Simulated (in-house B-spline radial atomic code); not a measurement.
**U⁸⁺: excited configurations**

Aim: the energies of several excited configurations of U⁸⁺ above a reference configuration, each from its own self-consistent run.

Method: Dirac-Hartree-Fock, average of configuration, Fermi nucleus, basis-set limit. Code: in-house B-spline radial atomic code version 1.

## 1. The system

```
element       : uranium (Z = 92)
charge        : +8
electrons     : 84
configuration : [Xe] 4f14 5d10 6s2 6p4
Hamiltonian   : Dirac-Coulomb
nucleus       : Fermi, rms radius 5.857 fm
```

Outer shells as boxes (Hund's rule):

[Xe] 4f14 5d10 6s2 6p4
```
[Xe] core
4f [↑↓][↑↓][↑↓][↑↓][↑↓][↑↓][↑↓]
5d [↑↓][↑↓][↑↓][↑↓][↑↓]
6s [↑↓]
6p [↑↓][↑ ][↑ ]
```

The boxes draw the filling by Hund's rule, which heavy ions in jj coupling don't follow; these runs average over all states of the configuration.

Settings, as recorded:

```ini
Z = 92
electrons = 84.0
configuration = [Xe] 4f14 5d10 6s2 6p4
hamiltonian = dirac
method = hf
spin_polarised = False
nucleus = fermi
rms_radius = 5.8571
mass_number = 238
atomic_mass = 238.050786936
speed_of_light = 137.035999084
```

This reference run was done before. Its total energy is -28038.722876 hartree, and its levels are (the highest eight at most):

| orbital | occupation | energy (eV) | <r> (bohr) |
| --- | --- | --- | --- |
| 5s1/2 | 2 | -450.89 | 0.6690 |
| 5p1/2 | 2 | -383.17 | 0.6961 |
| 5p3/2 | 4 | -327.00 | 0.7685 |
| 5d3/2 | 4 | -223.24 | 0.8509 |
| 5d5/2 | 6 | -214.55 | 0.8761 |
| 6s1/2 | 2 | -152.15 | 1.380 |
| 6p1/2 | 1.33333 | -129.23 | 1.479 |
| 6p3/2 | 2.66667 | -116.19 | 1.618 |

## 2. Configuration [Xe] 4f14 5d10 6s2 6p3 7p1

The settings differ from step 1 so:

```diff
@@ -2,3 +2,3 @@
 electrons = 84.0
-configuration = [Xe] 4f14 5d10 6s2 6p4
+configuration = [Xe] 4f14 5d10 6s2 6p3 7p1
 hamiltonian = dirac
```

Main fields of the result record, rounded:

```text
{
  "status": "converged",
  "scf [iteration, energy, orbital gradient]": [
    [1, -28020.1514237, 1.74],
    [2, -28034.9685891, 0.382],
    [3, -28036.4982528, 0.126],
    [4, -28036.6329421, 0.0456],
    [5, -28036.6525151, 0.0104],
    [6, -28036.6537475, 0.00305],
    [7, -28036.6538574, 0.00028],
    [8, -28036.653858, 2.17e-05],
    [9, -28036.653858, 7.46e-07]
  ],
  "energy [hartree]": {"total": -28036.653858, "kinetic": 34266.5012388, "nuclear": -71943.5688464, "coulomb": 10101.5375362, "exact_exchange": -461.12378674},
  "breit [hartree]": {"gaunt": 42.02287, "retardation": -4.430863, "frequency_dependence": -1.003923},
  "qed [hartree]": {"self_energy": 33.88072, "uehling": -8.440418, "wichmann_kroll": 0.4496305},
  "total_with_corrections [hartree]": -27974.139042,
  "orbitals [hartree, bohr; first row names the columns]": [
    ["name", "occ", "eps", "<r>"],
    ["1s1/2", 2.0, -4283.3749, 0.013658],
    ["2s1/2", 2.0, -810.43683, 0.05653],
    ["2p1/2", 2.0, -780.66867, 0.045834],
    ["2p3/2", 4.0, -639.87056, 0.056022],
    ["3s1/2", 2.0, -210.92718, 0.14704],
    ["3p1/2", 2.0, -197.4187, 0.13828],
    ["3p3/2", 4.0, -164.64242, 0.15654],
    ["3d3/2", 4.0, -143.33591, 0.1352],
    ["3d5/2", 6.0, -136.73746, 0.14061],
    ["4s1/2", 2.0, -58.616101, 0.31973],
    ["4p1/2", 2.0, -52.484166, 0.31831],
    ["4p3/2", 4.0, -43.825472, 0.3533],
    ["4d3/2", 4.0, -34.018315, 0.35033],
    ["4d5/2", 6.0, -32.414144, 0.36101],
    ["5s1/2", 2.0, -16.804738, 0.66881],
    ["5p1/2", 2.0, -14.314114, 0.69586],
    ["5p3/2", 4.0, -12.247534, 0.76788],
    ["4f5/2", 6.0, -19.484384, 0.35101],
    ["4f7/2", 8.0, -19.071924, 0.35629],
    ["5d3/2", 4.0, -8.4315793, 0.84861],
    ["5d5/2", 6.0, -8.1115893, 0.87373],
    ["6s1/2", 2.0, -5.7370283, 1.3659],
    ["6p1/2", 1.0, -4.9202837, 1.4591],
    ["6p3/2", 2.0, -4.4296668, 1.5928],
    ["7p1/2", 0.33333, -2.4498435, 2.756],
    ["7p3/2", 0.66667, -2.2963862, 2.9457]
  ],
  "sum_r [bohr^k]": {"-1": 782.1443, "1": 38.9472, "2": 39.41132},
  "energy_minus_base [hartree]": 2.06901837,
  "energy_minus_base_with_corrections [hartree]": 2.06631121
}
```

Run time: 1.4 s. Hardware: 1 thread, shared host.

energy_minus_base is the energy less that of the reference run.

## 3. [Kr] 4d10 4f14 5s2 5p5 5d10 6s2 6p4 7g1

The settings differ from step 2 so:

```diff
@@ -2,3 +2,3 @@
 electrons = 84.0
-configuration = [Xe] 4f14 5d10 6s2 6p3 7p1
+configuration = [Kr] 4d10 4f14 5s2 5p5 5d10 6s2 6p4 7g1
 hamiltonian = dirac
```

From the record:

```text
{
  "status": "converged",
  "scf [iteration, energy, orbital gradient]": [
    [1, -28008.6836118, 1.75],
    [2, -28025.2326138, 0.383],
    [3, -28026.8429162, 0.117],
    [4, -28026.9969737, 0.0415],
    [5, -28027.0205697, 0.0104],
    [6, -28027.0220007, 0.004],
    [7, -28027.0221235, 0.000269],
    [8, -28027.0221243, 2.18e-05],
    [9, -28027.0221244, 8.8e-07]
  ],
  "energy [hartree]": {"total": -28027.0221244, "kinetic": 34255.2030346, "nuclear": -71873.8393073, "coulomb": 10050.8572325, "exact_exchange": -459.243084105},
  "breit [hartree]": {"gaunt": 42.00147, "retardation": -4.427689, "frequency_dependence": -1.002924},
  "qed [hartree]": {"self_energy": 33.87946, "uehling": -8.44054, "wichmann_kroll": 0.4496309},
  "total_with_corrections [hartree]": -27964.5259133,
  "orbitals [hartree, bohr; first row names the columns]": [
    ["name", "occ", "eps", "<r>"],
    ["1s1/2", 2.0, -4284.1223, 0.013658],
    ["2s1/2", 2.0, -811.14103, 0.056529],
    ["2p1/2", 2.0, -781.37789, 0.045833],
    ["2p3/2", 4.0, -640.57316, 0.056021],
    ["3s1/2", 2.0, -211.59945, 0.14704],
    ["3p1/2", 2.0, -198.09005, 0.13828],
    ["3p3/2", 4.0, -165.31104, 0.15654],
    ["3d3/2", 4.0, -144.01235, 0.13519],
    ["3d5/2", 6.0, -137.41299, 0.14059],
    ["4s1/2", 2.0, -59.255093, 0.31967],
    ["4p1/2", 2.0, -53.119571, 0.31849],
    ["4p3/2", 4.0, -44.455579, 0.35355],
    ["4d3/2", 4.0, -34.656168, 0.35003],
    ["4d5/2", 6.0, -33.050916, 0.3607],
    ["4f5/2", 6.0, -20.122869, 0.35043],
    ["4f7/2", 8.0, -19.710177, 0.3557],
    ["5s1/2", 2.0, -17.24986, 0.66549],
    ["5p1/2", 1.6667, -14.827928, 0.68941],
    ["5p3/2", 3.3333, -12.739621, 0.75926],
    ["5d3/2", 4.0, -8.8596701, 0.8408],
    ["5d5/2", 6.0, -8.5292048, 0.8648],
    ["6s1/2", 2.0, -6.0757153, 1.3493],
    ["6p1/2", 1.3333, -5.2008797, 1.4422],
    ["6p3/2", 2.6667, -4.6825658, 1.5734],
    ["7g7/2", 0.44444, -0.89688582, 6.2597],
    ["7g9/2", 0.55556, -0.89711507, 6.2594]
  ],
  "sum_r [bohr^k]": {"-1": 781.3863, "1": 42.88001, "2": 76.94289},
  "energy_minus_base [hartree]": 11.7007521,
  "energy_minus_base_with_corrections [hartree]": 11.6794399
}
```

Wall time 1.8 s (1 thread, shared host).

## 4. Run with [Xe] 4f14 5d9 5f1 6s2 6p4

The settings differ from step 3 so:

```diff
@@ -2,3 +2,3 @@
 electrons = 84.0
-configuration = [Kr] 4d10 4f14 5s2 5p5 5d10 6s2 6p4 7g1
+configuration = [Xe] 4f14 5d9 5f1 6s2 6p4
 hamiltonian = dirac
```

From the record:

```text
{
  "status": "converged",
  "scf [iteration, energy, orbital gradient]": [
    [1, -28017.4684052, 1.74],
    [2, -28032.6571509, 0.403],
    [3, -28034.6363811, 0.124],
    [4, -28034.8069103, 0.0415],
    [5, -28034.8302823, 0.0118],
    [6, -28034.8320373, 0.00324],
    [7, -28034.8321759, 0.000299],
    [8, -28034.8321769, 2.84e-05],
    [9, -28034.8321769, 1.05e-06],
    [10, -28034.8321769, 1.08e-07]
  ],
  "energy [hartree]": {"total": -28034.8321769, "kinetic": 34264.9256417, "nuclear": -71947.1629062, "coulomb": 10107.7757563, "exact_exchange": -460.370668638},
  "breit [hartree]": {"gaunt": 42.01867, "retardation": -4.430202, "frequency_dependence": -1.004157},
  "qed [hartree]": {"self_energy": 33.8815, "uehling": -8.440572, "wichmann_kroll": 0.4496399},
  "total_with_corrections [hartree]": -27972.3204946,
  "orbitals [hartree, bohr; first row names the columns]": [
    ["name", "occ", "eps", "<r>"],
    ["1s1/2", 2.0, -4283.3417, 0.013658],
    ["2s1/2", 2.0, -810.40094, 0.056529],
    ["2p1/2", 2.0, -780.63555, 0.045833],
    ["2p3/2", 4.0, -639.83443, 0.056021],
    ["3s1/2", 2.0, -210.86085, 0.14704],
    ["3p1/2", 2.0, -197.35536, 0.13828],
    ["3p3/2", 4.0, -164.57573, 0.15653],
    ["3d3/2", 4.0, -143.27252, 0.1352],
    ["3d5/2", 6.0, -136.67282, 0.1406],
    ["4s1/2", 2.0, -58.539526, 0.31972],
    ["4p1/2", 2.0, -52.407363, 0.3183],
    ["4p3/2", 4.0, -43.748676, 0.35327],
    ["4d3/2", 4.0, -33.936401, 0.35066],
    ["4d5/2", 6.0, -32.331984, 0.36137],
    ["5s1/2", 2.0, -16.681815, 0.66762],
    ["5p1/2", 2.0, -14.177124, 0.6944],
    ["5p3/2", 4.0, -12.099498, 0.76645],
    ["4f5/2", 6.0, -19.4081, 0.35082],
    ["4f7/2", 8.0, -18.995513, 0.35609],
    ["5d3/2", 3.6, -8.3185428, 0.84713],
    ["5d5/2", 5.4, -7.9969851, 0.87197],
    ["5f5/2", 0.42857, -4.1055796, 1.1356],
    ["5f7/2", 0.57143, -4.0654264, 1.15],
    ["6s1/2", 2.0, -5.6315529, 1.3736],
    ["6p1/2", 1.3333, -4.7840927, 1.4715],
    ["6p3/2", 2.6667, -4.2978689, 1.6093]
  ],
  "sum_r [bohr^k]": {"-1": 782.1833, "1": 37.94339, "2": 33.82729},
  "energy_minus_base [hartree]": 3.89069953,
  "energy_minus_base_with_corrections [hartree]": 3.88485855
}
```

Wall time 1.7 s (1 thread, shared host).

## 5. Configuration [Xe] 4f14 5d9 6s2 6p4 9d1

The settings differ from step 4 so:

```diff
@@ -2,3 +2,3 @@
 electrons = 84.0
-configuration = [Xe] 4f14 5d9 5f1 6s2 6p4
+configuration = [Xe] 4f14 5d9 6s2 6p4 9d1
 hamiltonian = dirac
```

From the record:

```text
{
  "status": "converged",
  "scf [iteration, energy, orbital gradient]": [
    [1, -28014.7829485, 1.74],
    [2, -28030.0916102, 0.368],
    [3, -28031.5366874, 0.122],
    [4, -28031.6692206, 0.0443],
    [5, -28031.6890779, 0.0106],
    [6, -28031.6902671, 0.0032],
    [7, -28031.6903731, 0.000225],
    [8, -28031.6903736, 1.97e-05],
    [9, -28031.6903736, 8.18e-07]
  ],
  "energy [hartree]": {"total": -28031.6903736, "kinetic": 34262.461889, "nuclear": -71890.1843146, "coulomb": 10055.9894038, "exact_exchange": -459.957351755},
  "breit [hartree]": {"gaunt": 42.0239, "retardation": -4.430922, "frequency_dependence": -1.004355},
  "qed [hartree]": {"self_energy": 33.88322, "uehling": -8.440886, "wichmann_kroll": 0.4496565},
  "total_with_corrections [hartree]": -27969.1729528,
  "orbitals [hartree, bohr; first row names the columns]": [
    ["name", "occ", "eps", "<r>"],
    ["1s1/2", 2.0, -4283.968, 0.013658],
    ["2s1/2", 2.0, -811.04387, 0.056529],
    ["2p1/2", 2.0, -781.27469, 0.045834],
    ["2p3/2", 4.0, -640.47734, 0.056022],
    ["3s1/2", 2.0, -211.52013, 0.14704],
    ["3p1/2", 2.0, -198.01326, 0.13828],
    ["3p3/2", 4.0, -165.23407, 0.15653],
    ["3d3/2", 4.0, -143.92871, 0.1352],
    ["3d5/2", 6.0, -137.32959, 0.1406],
    ["4s1/2", 2.0, -59.188328, 0.31968],
    ["4p1/2", 2.0, -53.055534, 0.31826],
    ["4p3/2", 4.0, -44.394037, 0.35321],
    ["4d3/2", 4.0, -34.581054, 0.35058],
    ["4d5/2", 6.0, -32.976031, 0.36128],
    ["5s1/2", 2.0, -17.30008, 0.66632],
    ["5p1/2", 2.0, -14.78737, 0.69265],
    ["5p3/2", 4.0, -12.696388, 0.76374],
    ["4f5/2", 6.0, -20.050457, 0.35067],
    ["4f7/2", 8.0, -19.637559, 0.35593],
    ["5d3/2", 3.6, -8.8882225, 0.84134],
    ["5d5/2", 5.4, -8.5620263, 0.86546],
    ["6s1/2", 2.0, -6.1012639, 1.3508],
    ["6p1/2", 1.3333, -5.2287564, 1.441],
    ["6p3/2", 2.6667, -4.7127438, 1.5705],
    ["9d3/2", 0.4, -0.90357916, 7.2159],
    ["9d5/2", 0.6, -0.8947202, 7.29]
  ],
  "sum_r [bohr^k]": {"-1": 781.564, "1": 43.79412, "2": 90.25466},
  "energy_minus_base [hartree]": 7.03250285,
  "energy_minus_base_with_corrections [hartree]": 7.03240036
}
```

Run time: 1.8 s. Hardware: 1 thread, shared host.

## 6. Run with [Xe] 4f13 5d10 6s2 6p4 7g1

The settings differ from step 5 so:

```diff
@@ -2,3 +2,3 @@
 electrons = 84.0
-configuration = [Xe] 4f14 5d9 6s2 6p4 9d1
+configuration = [Xe] 4f13 5d10 6s2 6p4 7g1
 hamiltonian = dirac
```

From the record:

```text
{
  "status": "converged",
  "scf [iteration, energy, orbital gradient]": [
    [1, -28000.4177292, 1.74],
    [2, -28018.5641732, 0.444],
    [3, -28020.8115423, 0.142],
    [4, -28021.0074584, 0.0494],
    [5, -28021.0333826, 0.013],
    [6, -28021.0354601, 0.00391],
    [7, -28021.0356202, 0.000296],
    [8, -28021.0356212, 2.08e-05],
    [9, -28021.0356212, 9.22e-07],
    [10, -28021.0356212, 8.59e-08]
  ],
  "energy [hartree]": {"total": -28021.0356212, "kinetic": 34254.3779285, "nuclear": -71825.362511, "coulomb": 10007.8167759, "exact_exchange": -457.867814577},
  "breit [hartree]": {"gaunt": 42.03821, "retardation": -4.434094, "frequency_dependence": -1.005026},
  "qed [hartree]": {"self_energy": 33.88855, "uehling": -8.441719, "wichmann_kroll": 0.4497011},
  "total_with_corrections [hartree]": -27958.5031866,
  "orbitals [hartree, bohr; first row names the columns]": [
    ["name", "occ", "eps", "<r>"],
    ["1s1/2", 2.0, -4284.6923, 0.013658],
    ["2s1/2", 2.0, -811.84564, 0.056533],
    ["2p1/2", 2.0, -782.0574, 0.045837],
    ["2p3/2", 4.0, -641.27993, 0.056026],
    ["3s1/2", 2.0, -212.42171, 0.14703],
    ["3p1/2", 2.0, -198.90718, 0.13827],
    ["3p3/2", 4.0, -166.12736, 0.15651],
    ["3d3/2", 4.0, -144.8116, 0.13517],
    ["3d5/2", 6.0, -138.21521, 0.14057],
    ["4s1/2", 2.0, -59.881335, 0.31888],
    ["4p1/2", 2.0, -53.741998, 0.31734],
    ["4p3/2", 4.0, -45.014912, 0.35194],
    ["4d3/2", 4.0, -35.189615, 0.3485],
    ["4d5/2", 6.0, -33.567281, 0.359],
    ["5s1/2", 2.0, -17.54481, 0.66151],
    ["5p1/2", 2.0, -15.025315, 0.68692],
    ["5p3/2", 4.0, -12.886405, 0.75695],
    ["4f5/2", 5.5714, -20.722938, 0.34725],
    ["4f7/2", 7.4286, -20.303208, 0.35234],
    ["5d3/2", 4.0, -9.0019154, 0.83177],
    ["5d5/2", 6.0, -8.6637425, 0.85575],
    ["6s1/2", 2.0, -6.1091894, 1.3424],
    ["6p1/2", 1.3333, -5.2308013, 1.432],
    ["6p3/2", 2.6667, -4.709039, 1.5621],
    ["7g7/2", 0.44444, -0.89646102, 6.2586],
    ["7g9/2", 0.55556, -0.8967221, 6.2581]
  ],
  "sum_r [bohr^k]": {"-1": 780.8594, "1": 43.02138, "2": 76.9761},
  "energy_minus_base [hartree]": 17.6872552,
  "energy_minus_base_with_corrections [hartree]": 17.7021665
}
```

Run time: 1.9 s. Hardware: 1 thread, shared host.

## 7. Configuration [Kr] 4d9 4f14 5s2 5p6 5d10 6s2 6p4 10d1

The settings differ from step 6 so:

```diff
@@ -2,3 +2,3 @@
 electrons = 84.0
-configuration = [Xe] 4f13 5d10 6s2 6p4 7g1
+configuration = [Kr] 4d9 4f14 5s2 5p6 5d10 6s2 6p4 10d1
 hamiltonian = dirac
```

From the record:

```text
{
  "status": "converged",
  "scf [iteration, energy, orbital gradient]": [
    [1, -27986.5182033, 1.73],
    [2, -28004.4306846, 0.46],
    [3, -28006.7785985, 0.14],
    [4, -28006.9696516, 0.0487],
    [5, -28006.9941853, 0.013],
    [6, -28006.9961307, 0.0048],
    [7, -28006.996297, 0.000267],
    [8, -28006.9962977, 2.32e-05],
    [9, -28006.9962977, 8.86e-07]
  ],
  "energy [hartree]": {"total": -28006.9962977, "kinetic": 34238.6037516, "nuclear": -71787.1224191, "coulomb": 9998.32880539, "exact_exchange": -456.80643552},
  "breit [hartree]": {"gaunt": 41.98645, "retardation": -4.425878, "frequency_dependence": -1.004803},
  "qed [hartree]": {"self_energy": 33.88822, "uehling": -8.442117, "wichmann_kroll": 0.4497219},
  "total_with_corrections [hartree]": -27944.507881,
  "orbitals [hartree, bohr; first row names the columns]": [
    ["name", "occ", "eps", "<r>"],
    ["1s1/2", 2.0, -4285.1149, 0.013658],
    ["2s1/2", 2.0, -812.17302, 0.056526],
    ["2p1/2", 2.0, -782.41275, 0.045831],
    ["2p3/2", 4.0, -641.60346, 0.056017],
    ["3s1/2", 2.0, -212.50363, 0.147],
    ["3p1/2", 2.0, -199.00762, 0.13823],
    ["3p3/2", 4.0, -166.20657, 0.15647],
    ["3d3/2", 4.0, -144.92082, 0.13527],
    ["3d5/2", 6.0, -138.31507, 0.14068],
    ["4s1/2", 2.0, -59.896121, 0.31893],
    ["4p1/2", 2.0, -53.736244, 0.31739],
    ["4p3/2", 4.0, -45.019003, 0.35207],
    ["4d3/2", 3.6, -35.294787, 0.3505],
    ["4d5/2", 5.4, -33.676159, 0.36115],
    ["4f5/2", 6.0, -20.733644, 0.34761],
    ["4f7/2", 8.0, -20.315179, 0.35271],
    ["5s1/2", 2.0, -17.627863, 0.66157],
    ["5p1/2", 2.0, -15.108606, 0.68697],
    ["5p3/2", 4.0, -12.969451, 0.75694],
    ["5d3/2", 4.0, -9.0846351, 0.82982],
    ["5d5/2", 6.0, -8.7463898, 0.85362],
    ["6s1/2", 2.0, -6.1879688, 1.3411],
    ["6p1/2", 1.3333, -5.3081032, 1.4301],
    ["6p3/2", 2.6667, -4.7842591, 1.5596],
    ["10d3/2", 0.4, -0.68425221, 9.5998],
    ["10d5/2", 0.6, -0.67842743, 9.6846]
  ],
  "sum_r [bohr^k]": {"-1": 780.4438, "1": 46.40247, "2": 135.4753},
  "energy_minus_base [hartree]": 31.7265787,
  "energy_minus_base_with_corrections [hartree]": 31.6974721
}
```

Run time: 1.8 s. Hardware: 1 thread, shared host.

## 8. Energies above the reference

| net move | configuration | energy above the reference (eV) | with Breit, QED, recoil (eV) | largest <r> (bohr) |
| --- | --- | --- | --- | --- |
| 6p → 7p | [Xe] 4f14 5d10 6s2 6p3 7p1 | 56.301 | 56.227 | 2.95 |
| 5d → 5f | [Xe] 4f14 5d9 5f1 6s2 6p4 | 105.87 | 105.71 | 1.61 |
| 5d → 9d | [Xe] 4f14 5d9 6s2 6p4 9d1 | 191.36 | 191.36 | 7.29 |
| 5p → 7g | [Kr] 4d10 4f14 5s2 5p5 5d10 6s2 6p4 7g1 | 318.39 | 317.81 | 6.26 |
| 4f → 7g | [Xe] 4f13 5d10 6s2 6p4 7g1 | 481.29 | 481.70 | 6.26 |
| 4d → 10d | [Kr] 4d9 4f14 5s2 5p6 5d10 6s2 6p4 10d1 | 863.32 | 862.53 | 9.68 |

Quantum defects of the promoted electron, δ = n − ζ/√(−2ε) with ζ = 9 and ε its orbital energy in hartree:

| promotion | δ |
| --- | --- |
| 6p → 7p | 2.846 |
| 5d → 9d | 2.285 |
| 5p → 7g | 0.281 |
| 4f → 7g | 0.279 |
| 4d → 10d | 2.287 |

What this shows: At the bottom stands 6p → 7p (56.301 eV), at the top 4d → 10d (863.32 eV). 4 of them lie more than 2 % above the ionisation threshold that Koopmans' theorem gives (116.19 eV), where such states can decay by emitting an electron. Of those tabulated, the defect is largest for 7p (2.85) and least for 7g (0.28): low angular momentum penetrates the core, high angular momentum stays outside it. Two partly filled shells share a symmetry and can mix in the average, which may lower the energy, for: 6p → 7p; 5d → 9d; 5p → 7g; 4d → 10d. These are averages over configurations, without correlation, not spectroscopic levels.
